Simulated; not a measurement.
# BaCuSF: the cell at several levels of theory

Cell and atoms of BaCuSF (database structure) are relaxed in turn with PBE and r2SCAN.

The runs shown are made with an electronic-structure code. PAW datasets, plane waves, zero pressure. (Simulation; spin polarisation is off.)

### Step 1. Starting point

Space group P4/nmm (No. 129), tetragonal; a = 4.130 Å, c = 9.106 Å in the conventional setting, 19.42 Å³ an atom. Near Ba stand 4 F at 2.64 Å; near Cu stand 4 S at 2.44 Å; near S stand 4 Cu at 2.44 Å; near F stand 4 Ba at 2.64 Å and 4 F at 2.92 Å.

Structure file:

```
CELL_PARAMETERS angstrom
4.12993 0.00000 0.00000
0.00000 4.12993 0.00000
0.00000 0.00000 9.10647
ATOMIC_POSITIONS crystal
Ba 0.00000 0.50000 0.81990
Ba 0.50000 0.00000 0.18010
Cu 0.50000 0.50000 0.50000
Cu 0.00000 0.00000 0.50000
S 0.00000 0.50000 0.35651
S 0.50000 0.00000 0.64349
F 0.50000 0.50000 0.00000
F 0.00000 0.00000 0.00000
```

### Step 2. Relaxation with PBE

input.yaml reads:

```yaml
crystal:
  lattice:
    - [4.129926, 0.0, 0.0]
    - [0.0, 4.129926, 0.0]
    - [0.0, 0.0, 9.106466]
  atoms:
    - { symbol: Ba, position: [0.0, 0.5, 0.819903] }
    - { symbol: Ba, position: [0.5, 0.0, 0.180097] }
    - { symbol: Cu, position: [0.5, 0.5, 0.5] }
    - { symbol: Cu, position: [0.0, 0.0, 0.5] }
    - { symbol: S, position: [0.0, 0.5, 0.356507] }
    - { symbol: S, position: [0.5, 0.0, 0.643493] }
    - { symbol: F, position: [0.5, 0.5, 0.0] }
    - { symbol: F, position: [0.0, 0.0, 0.0] }
kpoints:
  mp_grid: { grid: [6, 6, 4] }
hamiltonian:
  xc: pbe
scf:
  occupations: { method: fermi_dirac, width: 0.02 }
relax:
  f_tol: 0.005
  cell: {}
```

Command:

```console
dft run input.yaml --threads 4 --pin off --max-ram 5529MiB --backend cpu --events-out ev --progress --plain --runs-dir out
```

The program printed (excerpt; [...] marks lines left out):

```text
Warning: RAYON_NUM_THREADS=4 ignored (pool sized by the plan → 4); use --threads N
[...]
Pseudopotentials: kind: paw
Pseudopotential: Ba, paw, valence charge 10, recommended cutoff 420 eV (normal), Ba.paw
Pseudopotential: Cu, paw, valence charge 19, recommended cutoff 420 eV (normal), Cu.paw
Pseudopotential: S, paw, valence charge 6, recommended cutoff 420 eV (normal), S.paw
Pseudopotential: F, paw, valence charge 7, recommended cutoff 420 eV (normal), F.paw
Functional definition: PBE
[...]
Crystal: 8 atoms, lattice volume = 155.323 Å³
Basis set: ecut = 420 eV, 3039 PW (Γ), exchange–correlation on 60×60×128 points (8 copies of the dense FFT grid, shifted against one another)
Bands: 51, of which v1, the nominal top of the filled ones, is band 42 counted from 1 (41 counted from 0)
Symmetry: 16 space group operations
Space group: P4/nmm (ITA 129), of the structure as read, at distance tolerance 5.4e-5 Å
k-points: 30 of 144
[...]
SCF iter   1: F=—  HF=-28581.174622 eV  |F-HF|=—  |Δ(HF+E_count)|=         —  Δρ=1.95e-3  dr2=1.52e-2  ethr=1.77e-3  ⟨swp⟩=7.4  Hψ=7245  notcnv=0
[...]
relax step   1: F+E_penalty+E_count = -28581.17258722 eV  Δ(F+E_penalty+E_count) = +0.000e0 eV  max|allowed force component| = 9.029e-2 eV/Å  Δτ_max = 0.0000 Å  P = -0.290 GPa  Ω = 155.323 Å³  (8 SCF iters, dr2 threshold 1.00e-7 eV, accepted)
[...]
  atom   2  Ba    -0.00000000    -0.00000000     0.00257387
  atom   3  Cu     0.00000000     0.00000000    -0.00000000
  atom   4  Cu    -0.00000000    -0.00000000     0.00000000
  atom   5  S      0.00000000     0.00000000    -0.00143409
  atom   6  S     -0.00000000    -0.00000000     0.00143409
  atom   7  F      0.00000000     0.00000000    -0.00000000
  atom   8  F     -0.00000000    -0.00000000     0.00000000
[...]
--- Stress (GPa, compression-positive) ---
       -0.015098      -0.000000      -0.000000
       -0.000000      -0.015098       0.000000
       -0.000000       0.000000      -0.001400
  P = ⅓ Tr σ = -0.0105 GPa (-0.105 kbar)
--- Relaxed structure (6 steps of the walk, 5 accepted, 1 SCFs on fresh bases) ---
  F+E_penalty+E_count = -28581.17395531 eV   max|allowed force component| = 2.574e-3 eV/Å   (the final SCF, on the basis selected at the relaxed cell)
  cell:  # Å, volume = 154.7376 Å³
    - [4.122697299787463, -7.398459313679531e-35, -1.3872109268566406e-34]
    - [-7.398459313679531e-35, 4.122697299787463, -1.2022496384729237e-34]
    - [-6.117600758630629e-35, -2.6509543890776665e-34, 9.104017366023605]
  atoms:
    - { symbol: Ba, position: [-2.618399439656931e-33, 0.5, 0.8207798186396644] }
    - { symbol: Ba, position: [0.5, -1.8361949235954206e-34, 0.17922018136033563] }
    - { symbol: Cu, position: [0.5, 0.5, 0.5] }
    - { symbol: Cu, position: [2.5520923498884334e-33, 1.1949839978954327e-34, 0.5] }
    - { symbol: S, position: [2.5928967235561173e-33, 0.5, 0.35608593980788145] }
    - { symbol: S, position: [0.5, 2.1276544352772335e-34, 0.6439140601921185] }
    - { symbol: F, position: [0.5, 0.5, -3.1194830881388817e-34] }
    - { symbol: F, position: [-2.391060968235111e-33, -1.4864435095772454e-34, 1.5333052467123317e-34] }
```

Run time: 22 s. Hardware: 4 threads of Intel Xeon Platinum 8559C (Emerald Rapids), shared host; peak memory 0.71 GiB.

Ionic steps:

| step | energy change (meV/atom) | largest force (eV/Å) | pressure (GPa) | volume (Å³/atom) |
| --- | --- | --- | --- | --- |
| 1 | 0.0 | 0.0903 | -0.29 | 19.415 |
| 2* | 1.5 | 0.3873 | 0.24 | 19.368 |
| 3 | -0.2 | 0.0304 | 0.11 | 19.296 |
| 4 | -0.2 | 0.0200 | -0.04 | 19.358 |
| 5 | -0.2 | 0.0161 | 0.03 | 19.339 |
| 6 | -0.2 | 0.0026 | 0.00 | 19.342 |
| 7 | -0.2 | 0.0026 | -0.01 | 19.342 |

A star marks a trial step that the optimiser took back.

Step 7 solves the same cell on a plane-wave basis chosen anew, so the energy can jump there without a move.

The table lists every geometry solved, with passes on a fresh basis, whose energies don't compare exactly with the rows above.

|  | before | after | change |
| --- | --- | --- | --- |
| a (Å) | 4.130 | 4.123 | -0.18 % |
| c (Å) | 9.106 | 9.104 | -0.03 % |
| volume (Å³/atom) | 19.415 | 19.342 | -0.38 % |
| shortest distance (Å) | 2.444 | 2.442 | -0.05 % |
| space group | P4/nmm | P4/nmm | same |

(Continued in part 2 of 2.)
